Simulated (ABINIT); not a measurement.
# TiWC2 (R-3m) in ABINIT: relaxation of cell and atoms with PBEsol

Aim: the relaxation of cell and atoms of TiWC2 with PBEsol.

Program: ABINIT 10.8.3 (patched build). These are calculated values, not measurements. Logs are shortened: lines on timing, memory, paths and dates and some standing lists are left out, and cuts for length are marked. The log counts tension as positive stress, the text compression.

## (1) The structure

Symmetry: R-3m, No. 166, trigonal system. Conventional cell: a = 3.069 Å, b = 3.069 Å, c = 15.167 Å, α = 90.00°, β = 90.00°, γ = 120.00°. W (site symmetry -3m) has 6 C at 2.18 Å as nearest neighbours. Around Ti (site symmetry -3m) lie 6 C at 2.17 Å. C (site symmetry 3m) is surrounded by 3 Ti at 2.17 Å and 3 W at 2.18 Å.

The cell comes from a database or a generator and needn't be the stable form of this composition.

## (2) Relaxation of cell and atoms, PBEsol

Contents of run.abi:

```
pp_dirpath "./"
pseudos "W.upf, Ti.upf, C.upf"

acell 3*1.0 Angstrom
rprim
     1.5344247749     0.8859005568     5.0555035516
    -1.5344247749     0.8859005568     5.0555035516
     0.0000000000    -1.7718011137     5.0555035516
ntypat 3
znucl 74 22 6
natom 4
typat 1 2 3 3
xred
     0.0000000000     0.0000000000     0.0000000000
     0.5000000000     0.5000000000     0.5000000000
     0.7506280000     0.7506280000     0.7506280000
     0.2493720000     0.2493720000     0.2493720000
chkprim 0
chksymtnons 0
tolsym 1.0e-6

ecut 1142.878222 eV

kptopt 1
ngkpt 7 7 7
nshiftk 1
shiftk 0.0 0.0 0.0

ixc -116133

nband 21
occopt 3
tsmear 0.05 eV

nstep 100
tolvrs 1.0e-10

iomode 3
prtwf 0
prtden 0
prteig 0
prtebands 0
enunit 1

ionmov 2
ntime 60
tolmxf 5.0e-5
optcell 2
dilatmx 1.08
ecutsm 0.5
```

Potentials or basis: PseudoDojo NC SR PBEsol v0.4.1 standard.

On the command line:

```console
mpirun --bind-to none -np 4 abinit run.abi > log 2>&1
```

run.abo:

```text
.Version 10.8.3 of ABINIT
 Symmetries : space group R-3 m (#166); Bravais hR (rhombohedral)
================================================================================
 Values of the parameters that define the memory need of the present run
     intxc =       0    ionmov =       2      iscf =       7    lmnmax =       8
     lnmax =       8     mgfft =      64  mpssoang =       4    mqgrid =    3001
     natom =       4  nloc_mem =       1    nspden =       1   nspinor =       1
    nsppol =       1      nsym =      12    n1xccc =    2501    ntypat =       3
    occopt =       3   xclevel =       2
       mpw =        4571          nfft =      262144          nkpt =          44
================================================================================
================================================================================

--------------------------------------------------------------------------------
------------- Echo of variables that govern the present computation ------------
--------------------------------------------------------------------------------
 -outvars: echo values of preprocessed input variables --------
            acell      1.8897261259E+00  1.8897261259E+00  1.8897261259E+00 Bohr
              amu      1.83850000E+02  4.78800000E+01  1.20110000E+01
          chkprim           0
      chksymtnons           0
          dilatmx      1.08000000E+00
             ecut      4.20000000E+01 Hartree
           ecutsm      5.00000000E-01 Hartree
           enunit           1
           ionmov           2
              ixc     -116133
         kptrlatt        7    0    0      0    7    0      0    0    7
          kptrlen      4.05949962E+01
            natom           4
            nband          21
            ngfft          64      64      64
             nkpt          44
            nstep         100
             nsym          12
            ntime          60
           ntypat           3
           occopt           3
          optcell           2
           prtden           0
        prtebands           0
           prteig           0
            prtwf           0
            rprim      1.5344247749E+00  8.8590055680E-01  5.0555035516E+00
                      -1.5344247749E+00  8.8590055680E-01  5.0555035516E+00
                       0.0000000000E+00 -1.7718011137E+00  5.0555035516E+00
          spgroup         166
           tolsym      1.00000000E-06
           tolvrs      1.00000000E-10
           tsmear      1.83746611E-03 Hartree
            typat      1  2  3  3
           xangst      0.0000000000E+00  0.0000000000E+00  0.0000000000E+00
                       3.2323258918E-17 -5.0000078622E-11  7.5832553274E+00
                      -9.0474541524E-17 -7.5062850588E-11  1.1384407560E+01
                      -1.0864773668E-17 -2.4937170010E-11  3.7821030950E+00
            xcart      0.0000000000E+00  0.0000000000E+00  0.0000000000E+00
                       6.1082106852E-17 -9.4486454870E-11  1.4330275712E+01
                      -1.7097210485E-16 -1.4184822984E-10  2.1513412394E+01
                      -2.0531446652E-17 -4.7124421674E-11  7.1471390295E+00
             xred      0.0000000000E+00  0.0000000000E+00  0.0000000000E+00
                       5.0000000000E-01  5.0000000000E-01  5.0000000000E-01
                       7.5062800000E-01  7.5062800000E-01  7.5062800000E-01
                       2.4937200000E-01  2.4937200000E-01  2.4937200000E-01
            znucl       74.00000   22.00000    6.00000

================================================================================

 chkinp: Checking input parameters for consistency.

================================================================================
== DATASET  1 ==================================================================

--- !DatasetInfo
iteration_state: {dtset: 1, }
dimensions: {natom: 4, nkpt: 44, mband: 21, nsppol: 1, nspinor: 1, nspden: 1, mpw: 4571, }
cutoff_energies: {ecut:  42.0, pawecutdg:  -1.0, }
electrons: {nelect:   3.40000000E+01, charge:   0.00000000E+00, occopt:   3.00000000E+00, tsmear:   1.83746611E-03, }
meta: {optdriver: 0, ionmov: 2, optcell: 2, iscf: 7, paral_kgb: 0, }
...

 Real(R)+Recip(G) space primitive vectors, cartesian coordinates (Bohr,Bohr^-1):
 R(1)=  2.8996426  1.6741094  9.5535171  G(1)=  0.1724350  0.0995554  0.0348912
 R(2)= -2.8996426  1.6741094  9.5535171  G(2)= -0.1724350  0.0995554  0.0348912
 R(3)=  0.0000000 -3.3482189  9.5535171  G(3)=  0.0000000 -0.1991108  0.0348912
 Unit cell volume ucvol=  2.7825492E+02 bohr^3
 Angles (23,13,12)=  3.32891532E+01  3.32891532E+01  3.32891532E+01 degrees

 getcut: wavevector=  0.0000  0.0000  0.0000  ngfft=  64  64  64
         ecut(hartree)=     48.989   => boxcut(ratio)=   2.00681

--- Pseudopotential description ------------------------------------------------
- pspini: atom type   1  psp file is ./W.upf
12 -116133 3 -1 1396                          pspcod,pspxc,lmax,lloc,mmax
     nproj     2     2     2     2

- pspini: atom type   2  psp file is ./Ti.upf
12 -116133 2 -1 1586                          pspcod,pspxc,lmax,lloc,mmax
     nproj     2     2     2     0

- pspini: atom type   3  psp file is ./C.upf
12 -116133 1 -1 1248                          pspcod,pspxc,lmax,lloc,mmax
     nproj     2     2     0     0

   1.18935593E+03                                ecore*ucvol(ha*bohr**3)
--------------------------------------------------------------------------------

================================================================================

=== [ionmov= 2] Broyden-Fletcher-Goldfarb-Shanno method (forces)
================================================================================

--- Iteration: ( 1/60) Internal Cycle: (1/1)
--------------------------------------------------------------------------------

---SELF-CONSISTENT-FIELD CONVERGENCE--------------------------------------------

--- !BeginCycle
iteration_state: {dtset: 1, itime: 1, icycle: 1, }
solver: {iscf: 7, nstep: 100, nline: 4, wfoptalg: 0, }
tolerances: {tolvrs: 1.00E-10, }
...

     iter   Etot(hartree)      deltaE(h)  residm     vres2
 ETOT  1  -146.64399847447    -1.466E+02 2.538E-01 8.332E+03
 ETOT  2  -145.23407255656     1.410E+00 1.270E-01 3.653E+04
 ETOT  3  -146.93571705539    -1.702E+00 5.939E-02 1.256E+04
 ETOT  4  -147.21283807093    -2.771E-01 2.212E-02 8.303E+01
 ETOT  5  -147.21608785455    -3.250E-03 2.559E-02 2.558E+01
 ETOT  6  -147.21741046269    -1.323E-03 1.065E-02 3.686E+00
 ETOT  7  -147.21753633179    -1.259E-04 1.038E-02 2.340E-01
 ETOT  8  -147.21755420097    -1.787E-05 1.763E-03 2.754E-02
 ETOT  9  -147.21755946201    -5.261E-06 4.668E-03 2.206E-03
 ETOT 10  -147.21756137121    -1.909E-06 1.153E-03 3.611E-04
[... 4 lines left out ...]
 ETOT 15  -147.21756255903    -1.917E-08 2.730E-03 7.566E-07
 ETOT 16  -147.21756256694    -7.916E-09 6.219E-04 1.023E-07
[... 647 lines left out ...]
 -1.65155135578031E-20  1.65155135578031E-20 -0.00000000000000E+00
 -4.23735311951797E-04 -4.23735311951797E-04 -4.23735311951797E-04
  4.23735311951797E-04  4.23735311951797E-04  4.23735311951797E-04
 Scale of Primitive Cell (acell) [bohr]
  1.00182941880248E+01  1.00182941880248E+01  1.00182941880499E+01
 Real space primitive translations (rprimd) [bohr]
  2.87451922954678E+00  1.65960445089525E+00  9.45246373721407E+00
 -2.87451922954678E+00  1.65960445089525E+00  9.45246373721407E+00
  0.00000000000000E+00 -3.31920890197747E+00  9.45246373721407E+00
 Unitary Cell Volume (ucvol) [Bohr^3]=  2.70561550777437E+02
 Angles (23,13,12)= [degrees]
  3.33481398448298E+01  3.33481398448298E+01  3.33481398450589E+01
 Lengths [Bohr]
  1.00182941880248E+01  1.00182941880248E+01  1.00182941880499E+01
 Stress tensor in cartesian coordinates (strten) [Ha/bohr^3]
  3.19654083886373E-07  0.00000000000000E+00  0.00000000000000E+00
  0.00000000000000E+00  3.19654319100998E-07  1.07133486264717E-13
  0.00000000000000E+00  1.07133486264717E-13 -3.37585087668846E-07
 Total energy (etotal) [Ha]= -1.47218763008044E+02

 Difference of energy with previous step (new-old):
           Absolute (Ha)=-1.52679E-08
           Relative     =-1.03709E-10

 At Broyd/MD step   6, gradients are converged :
  max grad (force/stress) = 4.4828E-05 < tolmxf= 5.0000E-05 ha/bohr (free atoms)

================================================================================

 ----iterations are completed or convergence reached----

 Mean square residual over all n,k,spin=   29.631E-08; max=  82.756E-06
 reduced coordinates (array xred) for    4 atoms
      -0.000000000000     -0.000000000000      0.000000000000
       0.500000000000      0.500000000000      0.500000000000
       0.750580896253      0.750580896253      0.750580896253
       0.249419103747      0.249419103747      0.249419103747
 rms dE/dt=  2.9963E-04; max dE/dt=  4.2374E-04; dE/dt below (all hartree)
    1       0.000000000000      0.000000000000      0.000000000000
    2       0.000000000000      0.000000000000      0.000000000000
    3      -0.000423735312     -0.000423735312     -0.000423735312
    4       0.000423735312      0.000423735312      0.000423735312

 cartesian coordinates (angstrom) at end:
    1      0.00000000000000    -0.00000000000000    -0.00000000000000
    2      0.00000000000000    -0.00000000004947     7.50304258984088
    3     -0.00000000000000    -0.00000000007426    11.26328086341997
    4      0.00000000000000    -0.00000000002468     3.74280431626179

 cartesian forces (hartree/bohr) at end:
    1      0.00000000000000    -0.00000000000000    -0.00000000000000
    2      0.00000000000000    -0.00000000000000    -0.00000000000000
    3     -0.00000000000000     0.00000000000000     0.00004482802830
    4     -0.00000000000000    -0.00000000000000    -0.00004482802830
 frms,max,avg= 1.8300966E-05 4.4828028E-05   0.000E+00  0.000E+00  0.000E+00 h/b

 cartesian forces (eV/Angstrom) at end:
    1      0.00000000000000    -0.00000000000000    -0.00000000000000
    2      0.00000000000000    -0.00000000000000    -0.00000000000000
    3     -0.00000000000000     0.00000000000000     0.00230514989783
    4     -0.00000000000000    -0.00000000000000    -0.00230514989783
 frms,max,avg= 9.4107351E-04 2.3051499E-03   0.000E+00  0.000E+00  0.000E+00 e/A
 length scales= 10.018294188025 10.018294188025 10.018294188050 bohr
              =  5.301452972828  5.301452972828  5.301452972841 angstroms
 Fermi (or HOMO) energy (eV) =  15.64806   Average Vxc (eV)= -13.81232
 Eigenvalues (   eV  ) for nkpt=  44  k points:
 kpt#   1, nband= 21, wtk=  0.00292, kpt=  0.0000  0.0000  0.0000 (reduced coord)
 -59.43110  -41.55821  -23.68715  -23.48958  -23.48958  -18.07190  -17.73530  -17.73530
   0.86258    5.25625    7.20371   10.19936   10.19936   14.17335   14.17335   14.27437
  15.58779   15.66531   15.66531   15.89525   15.89525
 prteigrs : prtvol=0 or 1, do not print more k-points.

--- !EnergyTerms
iteration_state     : {dtset: 1, itime: 6, icycle: 1, }
comment             : Components of total free energy in Hartree
kinetic             :  5.18117648474152E+01
hartree             :  1.95833068862477E+01
xc                  : -2.94454743927168E+01
Ewald energy        : -1.18227571248716E+02
psp_core            :  4.39587934099303E+00
local_psp           : -8.81278332630199E+01
non_local_psp       :  1.27915619146264E+01
internal            : -1.47218365915171E+02
'-kT*entropy'       : -3.97092872750214E-04
total_energy        : -1.47218763008044E+02
total_energy_eV     : -4.00602662286741E+03
band_energy         : -1.02535599097581E+01
...

 rms coord change=  3.3307E-05   atom, delta coord (reduced):
     1       -0.000000000000     -0.000000000000      0.000000000000
     2        0.000000000000      0.000000000000      0.000000000000
     3       -0.000047103747     -0.000047103747     -0.000047103747
     4        0.000047103747      0.000047103747      0.000047103747

 Cartesian components of stress tensor (hartree/bohr^3)
  sigma(1 1)=  3.19654084E-07  sigma(3 2)=  1.07133486E-13
  sigma(2 2)=  3.19654319E-07  sigma(3 1)=  0.00000000E+00
  sigma(3 3)= -3.37585088E-07  sigma(2 1)=  0.00000000E+00

-Cartesian components of stress tensor (GPa)         [Pressure= -2.9590E-03 GPa]
- sigma(1 1)=  9.40454784E-03  sigma(3 2)=  3.15197599E-09
- sigma(2 2)=  9.40455476E-03  sigma(3 1)=  0.00000000E+00
- sigma(3 3)= -9.93209618E-03  sigma(2 1)=  0.00000000E+00

== END DATASET(S) ==============================================================
================================================================================

 -outvars: echo values of variables after computation  --------
            acell      1.0018294188E+01  1.0018294188E+01  1.0018294188E+01 Bohr
           etotal     -1.4721876301E+02
            fcart      5.7454872412E-21 -0.0000000000E+00 -0.0000000000E+00
                       5.7454872412E-21 -0.0000000000E+00 -0.0000000000E+00
                      -5.3744032240E-21  8.9976895480E-22  4.4828028304E-05
                      -6.1165712583E-21 -8.9976895480E-22 -4.4828028304E-05
            rprim      2.8692701328E-01  1.6565738835E-01  9.4352027998E-01
                      -2.8692701328E-01  1.6565738835E-01  9.4352027998E-01
                       0.0000000000E+00 -3.3131477671E-01  9.4352027998E-01
           strten      3.1965408389E-07  3.1965431910E-07 -3.3758508767E-07
                       1.0713348626E-13  0.0000000000E+00  0.0000000000E+00
           xangst      5.5781740975E-22 -1.6658400363E-20 -2.4715663172E-21
                       0.0000000000E+00 -4.9471422726E-11  7.5030425898E+00
                      -4.6069620602E-17 -7.4264309603E-11  1.1263280863E+01
                       6.2600252316E-17 -2.4678487098E-11  3.7428043163E+00
             xred     -3.1427252558E-21 -3.5094377557E-21  6.1580501990E-21
                       5.0000000000E-01  5.0000000000E-01  5.0000000000E-01
                       7.5058089625E-01  7.5058089625E-01  7.5058089625E-01
                       2.4941910375E-01  2.4941910375E-01  2.4941910375E-01
 Calculation completed.
```

It took 13 min on 4 MPI ranks of Intel Xeon Platinum 8375C at 2.90GHz (Ice Lake), shared host; peak memory 0.64 GiB.

Results:

```yaml
Free_energy: -4006.0266 eV
Relaxed_volume: 10.02 Å³/atom
Relaxed_cell: a = 5.301 Å, b = 5.301 Å, c = 5.301 Å, α = 33.35°, β = 33.35°, γ = 33.35°
Space_group_after_relaxing_to_0.05_Å: R-3m (No. 166)
Energy_gained_by_relaxing: 8.2 meV/atom
Ionic_steps: 6
Pressure_after_relaxing: 0.0 GPa
Band_gap_on_the_k_mesh: none (metal or under the smearing width)
Valence_electrons_inside_the_program's_atomic_spheres: W 10.18; Ti 9.58; C 4.06
```

Forces on the atoms (eV/Å):
```
W    0.000  0.000  0.000
Ti   0.000  0.000  0.000
C    0.000  0.000  0.002
C    0.000  0.000 -0.002
```

The path:
```tsv
step	energy change (eV)	largest force (eV/Å)	pressure (GPa)	volume (Å³)
1	0.0000	0.1346	-8.91	41.23
2	-0.0326	0.0169	-0.19	40.12
3	-0.0326	0.0149	0.01	40.09
4	-0.0327	0.0076	0.05	40.09
5	-0.0327	0.0039	0.01	40.09
6	-0.0327	0.0023	0.00	40.09
```

Final structure:
```yaml
crystal:
  lattice:
    - [1.52113, 0.87822, 5.00203]
    - [-1.52113, 0.87822, 5.00203]
    - [0.00000, -1.75645, 5.00203]
  atoms:
    - { symbol: W, position: [0.00000, 0.00000, 0.00000] }
    - { symbol: Ti, position: [0.50000, 0.50000, 0.50000] }
    - { symbol: C, position: [0.75058, 0.75058, 0.75058] }
    - { symbol: C, position: [0.24942, 0.24942, 0.24942] }
```
